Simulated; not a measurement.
# Ti: a line through an energy map

How does the energy of Ti (Fm-3m, No. 225; 6 atoms in the cell) vary with opening across the cut, at slide along a1 + 0 a2 (2.829 Å) = 0.500?

Method: DFT LDA, scalar-relativistic, plane waves, PAW.

1 further run of the same task is left out (set aside as unsound or not needed).

**1. The system as given**

Symmetry: Fm-3m, No. 225, cubic system. Conventional cell: a = 4.001 Å, b = 4.001 Å, c = 4.001 Å, α = 90.00°, β = 90.00°, γ = 90.00°. Ti (site symmetry m-3m) is surrounded by 12 Ti at 2.83 Å.

As a file:

```cif
data_structure
_symmetry_space_group_name_H-M 'Fm-3m'
_symmetry_Int_Tables_number 225
_cell_length_a 4.0011
_cell_length_b 4.0011
_cell_length_c 4.0011
_cell_angle_alpha 90.000
_cell_angle_beta 90.000
_cell_angle_gamma 90.000
_cell_volume 64.05
loop_
_atom_site_label
_atom_site_type_symbol
_atom_site_symmetry_multiplicity
_atom_site_Wyckoff_symbol
_atom_site_fract_x
_atom_site_fract_y
_atom_site_fract_z
_atom_site_occupancy
Ti1 Ti 4 a 0.00000 0.00000 0.00000 1
```

This cell was relaxed beforehand with the same method: volume 16.01 Å³/atom, gap on the mesh none (metal).

**2. The scan**

Rigid slide and opening across a plane, one cut a cell; the plane is (0 0 1) of the conventional cell.

- slide along a1 + 0 a2 (2.829 Å): 6 values from 0.000 to 0.833, periodic
- opening across the cut: 5 values from −0.25 to 2.20 Å

Nothing else is relaxed (rigid halves). Energies count from the perfect crystal. Points are written as (first, second).

**3. Point (0.500, −0.25 Å)**

Contents of input.yaml:

```yaml
crystal:
  lattice:
    - [-2.000532714, -2.000532714, 0.0]
    - [2.000532714, -2.000532714, 0.0]
    - [-1.000266357, -1.000266357, 11.7531962838]
  atoms:
    - { symbol: Ti, position: [-0.4680739438, 0.0, 0.9361478876] }
    - { symbol: Ti, position: [0.4574555602, 0.5, 0.0850888796] }
    - { symbol: Ti, position: [-0.1276503406, 0.0, 0.2553006812] }
    - { symbol: Ti, position: [0.2872437586, 0.5, 0.4255124828] }
    - { symbol: Ti, position: [-0.2978621422, 0.0, 0.5957242844] }
    - { symbol: Ti, position: [0.117031957, 0.5, 0.765936086] }
basis:
  ecutwfc: 520.0
kpoints:
  mp_grid: { grid: [15, 15, 4] }
hamiltonian:
  xc: lda
scf:
  occupations: { method: gaussian, width: 0.15 }
output:
  forces: true
  stress: true
  eigenvalues: true
```

Run with:

```bash
$ dft run input.yaml --threads 2 --pin off --max-ram 4096MiB --backend cpu --events-out ev --progress --plain --runs-dir out
```

What it wrote (excerpt; [...] marks lines left out):

```text
Warning: crystal.symmetry: narrowed to the stabiliser of the k-point mesh — unitary ops 8 → 4; excluded 4 operations that carry a point of the 15×15×4 mesh (shift [0, 0, 0]) off the mesh (the run samples exactly the mesh kpoints.mp_grid names, as under crystal.symmetry.detect: false, and [...]
Warning: RAYON_NUM_THREADS=2 ignored (pool sized by the plan → 2); use --threads N
[...]
Pseudopotentials: kind: paw
Pseudopotential: Ti, paw, valence charge 12, recommended cutoff 420 eV (normal), Ti.paw
Functional definition: SPW92
[...]
Crystal: 6 atoms, lattice volume = 94.076 Å³
Basis set: ecut = 520 eV, 2541 PW (Γ)
Bands: 44, of which v1, the nominal top of the filled ones, is band 36 counted from 1 (35 counted from 0)
Symmetry: 4 space group operations
k-points: 248 of 900
[...]
SCF iter   1: F=—  HF=-14700.444803 eV  |F-HF|=—  |Δ(HF+E_count)|=         —  Δρ=1.00e-2  dr2=2.41e-1  ethr=1.77e-3  ⟨swp⟩=5.9  Hψ=43497  notcnv=0
[...]
SCF iter   7: F=-14700.425438 eV  HF=-14700.425438 eV  |F-HF|=2.04e-8  |Δ(HF+E_count)|=   1.16e-7  Δρ=5.61e-6  dr2=2.71e-8  ethr=1.39e-10  ⟨swp⟩=7.8  Hψ=40176  notcnv=0
[...]
SCF converged after 7 iterations
Free energy (F): -14700.425438 eV
[...]
E sigma→0 (E₀):  -14700.374503 eV
Entropy (-TS):   -0.101870 eV (-16.978 meV/atom)
Fermi energy:    14.571890 eV
[...]
--- Forces (eV/Å), atoms counted from 1 ---
  atom   1  Ti    -0.00024916    -0.00024916    -2.17195395
  atom   2  Ti     0.00024916     0.00024916     2.17195395
  atom   3  Ti    -0.00019702    -0.00019702     0.15836326
  atom   4  Ti     0.00023166     0.00023166     0.05096776
  atom   5  Ti    -0.00023166    -0.00023166    -0.05096776
  atom   6  Ti     0.00019702     0.00019702    -0.15836326
[...]
--- Stress (GPa, compression-positive) ---
        1.027009      -2.692088       0.000734
       -2.692088       1.027009       0.000734
        0.000734       0.000734       9.011972
  P = ⅓ Tr σ = 3.6887 GPa (36.887 kbar)
--- Band table (eV; the first three rows and the last of 248) ---
[...]
```

It took 34 s on 2 threads of Intel Xeon Platinum 8259CL at 2.50GHz (Skylake/Cascade Lake), shared host; peak memory 1.1 GiB.

That is 141 meV/Å² from the zero.

**4. Point (0.500, 0.00 Å)**

Contents of input.yaml:

```yaml
crystal:
  lattice:
    - [-2.000532714, -2.000532714, 0.0]
    - [2.000532714, -2.000532714, 0.0]
    - [-1.000266357, -1.000266357, 12.0031962838]
  atoms:
    - { symbol: Ti, position: [-0.458325, 0.0, 0.91665] }
    - { symbol: Ti, position: [0.4583416667, 0.5, 0.0833166667] }
    - { symbol: Ti, position: [-0.1249916667, 0.0, 0.2499833333] }
    - { symbol: Ti, position: [0.291675, 0.5, 0.41665] }
    - { symbol: Ti, position: [-0.2916583333, 0.0, 0.5833166667] }
    - { symbol: Ti, position: [0.1250083333, 0.5, 0.7499833333] }
basis:
  ecutwfc: 520.0
kpoints:
  mp_grid: { grid: [15, 15, 4] }
hamiltonian:
  xc: lda
scf:
  occupations: { method: gaussian, width: 0.15 }
output:
  forces: true
  stress: true
  eigenvalues: true
```

Run with:

```bash
$ dft run input.yaml --threads 2 --pin off --max-ram 4096MiB --backend cpu --events-out ev --progress --plain --runs-dir out
```

What it wrote (excerpt; [...] marks lines left out):

```text
Warning: crystal.symmetry: narrowed to the stabiliser of the k-point mesh — unitary ops 8 → 4; excluded 4 operations that carry a point of the 15×15×4 mesh (shift [0, 0, 0]) off the mesh (the run samples exactly the mesh kpoints.mp_grid names, as under crystal.symmetry.detect: false, and [...]
Warning: RAYON_NUM_THREADS=2 ignored (pool sized by the plan → 2); use --threads N
[...]
Pseudopotentials: kind: paw
Pseudopotential: Ti, paw, valence charge 12, recommended cutoff 420 eV (normal), Ti.paw
Functional definition: SPW92
[...]
Crystal: 6 atoms, lattice volume = 96.077 Å³
Basis set: ecut = 520 eV, 2583 PW (Γ)
Bands: 44, of which v1, the nominal top of the filled ones, is band 36 counted from 1 (35 counted from 0)
Symmetry: 4 space group operations
k-points: 248 of 900
[...]
SCF iter   1: F=—  HF=-14700.905224 eV  |F-HF|=—  |Δ(HF+E_count)|=         —  Δρ=7.47e-3  dr2=1.50e-1  ethr=1.77e-3  ⟨swp⟩=5.8  Hψ=42926  notcnv=0
[...]
SCF iter   7: F=-14700.898358 eV  HF=-14700.898358 eV  |F-HF|=1.53e-8  |Δ(HF+E_count)|=   1.40e-7  Δρ=4.24e-6  dr2=2.28e-8  ethr=1.39e-10  ⟨swp⟩=5.1  Hψ=45482  notcnv=0
[...]
SCF converged after 7 iterations
Free energy (F): -14700.898358 eV
[...]
E sigma→0 (E₀):  -14700.847440 eV
Entropy (-TS):   -0.101835 eV (-16.972 meV/atom)
Fermi energy:    14.253823 eV
[...]
--- Forces (eV/Å), atoms counted from 1 ---
  atom   1  Ti    -0.00016461    -0.00016461    -1.19135906
  atom   2  Ti     0.00016461     0.00016461     1.19135906
  atom   3  Ti    -0.00009455    -0.00009455     0.07294555
  atom   4  Ti     0.00013310     0.00013310     0.07133449
  atom   5  Ti    -0.00013310    -0.00013310    -0.07133449
  atom   6  Ti     0.00009455     0.00009455    -0.07294555
[...]
--- Stress (GPa, compression-positive) ---
       -1.418703      -1.062359       0.000405
       -1.062359      -1.418703       0.000405
        0.000405       0.000405       5.959920
  P = ⅓ Tr σ = 1.0408 GPa (10.408 kbar)
--- Band table (eV; the first three rows and the last of 248) ---
[...]
```

It took 36 s on 2 threads of Intel Xeon Platinum 8259CL at 2.50GHz (Skylake/Cascade Lake), shared host; peak memory 1.2 GiB.

Energy on the map's scale: 82 meV/Å².

**5. A further run, with the input changed**

input.yaml, as its differences from that of step 4:

```diff
@@ -20,5 +20,9 @@
   occupations: { method: gaussian, width: 0.15 }
+  max_iter: 60
 output:
   forces: true
+  eigenvalues: true
   stress: true
-  eigenvalues: true
+magnetization:
+  spin_polarized: true
+  initial_magnetization: 15
```

Run with:

```bash
$ dft run input.yaml --threads 2 --pin off --max-ram 4096MiB --backend cpu --events-out ev --progress --plain --runs-dir out
```

What it wrote (excerpt; [...] marks lines left out):

```text
Warning: crystal.symmetry: narrowed to the stabiliser of the k-point mesh — unitary ops 8 → 4; excluded 4 operations that carry a point of the 15×15×4 mesh (shift [0, 0, 0]) off the mesh (the run samples exactly the mesh kpoints.mp_grid names, as under crystal.symmetry.detect: false, and [...]
Warning: where an SCF of this run starts from atoms to list the orders of its open shells, Ti (sites 0, 1, 2, 3, 4, 5, from 0) starts with 2.00 μB on its 3d shell, in the place of the 2.50 μB that the deck gives it: its open shells can hold no more by Hund's first rule. To start from [...]
Warning: RAYON_NUM_THREADS=2 ignored (pool sized by the plan → 2); use --threads N
[...]
Pseudopotentials: kind: paw
Pseudopotential: Ti, paw, valence charge 12, recommended cutoff 420 eV (normal), Ti.paw
Functional definition: SPW92
[...]
Crystal: 6 atoms, lattice volume = 96.077 Å³
Basis set: ecut = 520 eV, 2583 PW (Γ)
Bands: 53, of which v1, the nominal top of the filled ones, is band 36 counted from 1 (35 counted from 0)
Symmetry: 4 space group operations
k-points: 248 of 900
[...]
Starting moments: Σ|m| = 15 μB on 6 of 6 sites
[...]
WARN: the starting moments were not kept: the SCF closed with an absolute magnetisation of 2.0e-5 μB, where they sum to 15 μB in size (6 sites). That is at most 0.1 of that sum. Measured as dr2_m measures the in/out step, that magnetisation stands 2.4e-11 eV from none, at or under the [...]
SCF converged after 13 iterations
Magnetization: 0.0000 μB (36.0000 up, 36.0000 down)
Absolute magnetization: 0.0000 μB (∫|ρ↑−ρ↓|, with the PAW one-centre terms)
Spin contamination: 0.0000 ħ² per cell (⟨S²⟩ above its minimum at these occupations)
Per-site moments (μB) at R_I (Å): [(-2.8089144089894395e-7, 1.0106836500016028), (-2.8089144074072534e-7, 1.0106836500016028), (1.563283307081421e-6, 1.1670369545772412), (4.226849278084742e-6, 1.1670369545772412), (4.226849278032285e-6, 1.1670369545772412), (1.5632833071502086e-6, [...]
Free energy (F): -14700.898358 eV
[...]
E sigma→0 (E₀):  -14700.847440 eV
Entropy (-TS):   -0.101835 eV (-16.972 meV/atom)
Fermi energy:    14.253841 eV
[...]
--- Forces (eV/Å), atoms counted from 1 ---
  atom   1  Ti    -0.00016464    -0.00016464    -1.19147794
  atom   2  Ti     0.00016464     0.00016464     1.19147794
  atom   3  Ti    -0.00009467    -0.00009467     0.07293678
  atom   4  Ti     0.00013314     0.00013314     0.07121895
  atom   5  Ti    -0.00013314    -0.00013314    -0.07121895
  atom   6  Ti     0.00009467     0.00009467    -0.07293678
[...]
--- Stress (GPa, compression-positive) ---
       -1.418809      -1.062521       0.000405
       -1.062521      -1.418809       0.000405
        0.000405       0.000405       5.960059
  P = ⅓ Tr σ = 1.0408 GPa (10.408 kbar)
--- Band table (eV; the first three rows and the last of 496) ---
[...]
```

Run time: 2.2 min. Hardware: 2 threads of Intel Xeon Platinum 8259CL at 2.50GHz (Skylake/Cascade Lake), shared host; peak memory 2.1 GiB.

**6. Checking the result**

This run ends as converged, with warnings (given moment on shells, seeded moment not kept, symmetry narrowed by mesh). Its log warns: «crystal.symmetry: narrowed to the stabiliser of the k-point mesh — unitary ops 8 → 4; excluded 4 operations that carry a point of the 15×15×4 mesh (shift [0, 0 ...»

Look at the input: magnetization.spin_polarized is true; magnetization.initial_magnetization is 15. What could go wrong: unrealistic starting moment. The run ends with a total moment of 0.00 μB. Here it did no harm, as the sound run's energy shows (within 1 meV an atom).

The way back: delete magnetization.spin_polarized and magnetization.initial_magnetization (the default then holds).

```csv
run,ending,energy change,pressure (GPa),gap (eV),force (eV/Å),cycles,time
step 4,converged,0,1.0,0.00,1.19,7,36 s
altered,converged,0.0 meV/atom,1.0,0.00,1.19,13,2.2 min
```

With the changed spin polarisation the energy stays within 0.5 meV/atom: no moment survives, so both runs end on the same non-magnetic state.

(Continued in part 2 of 2.)
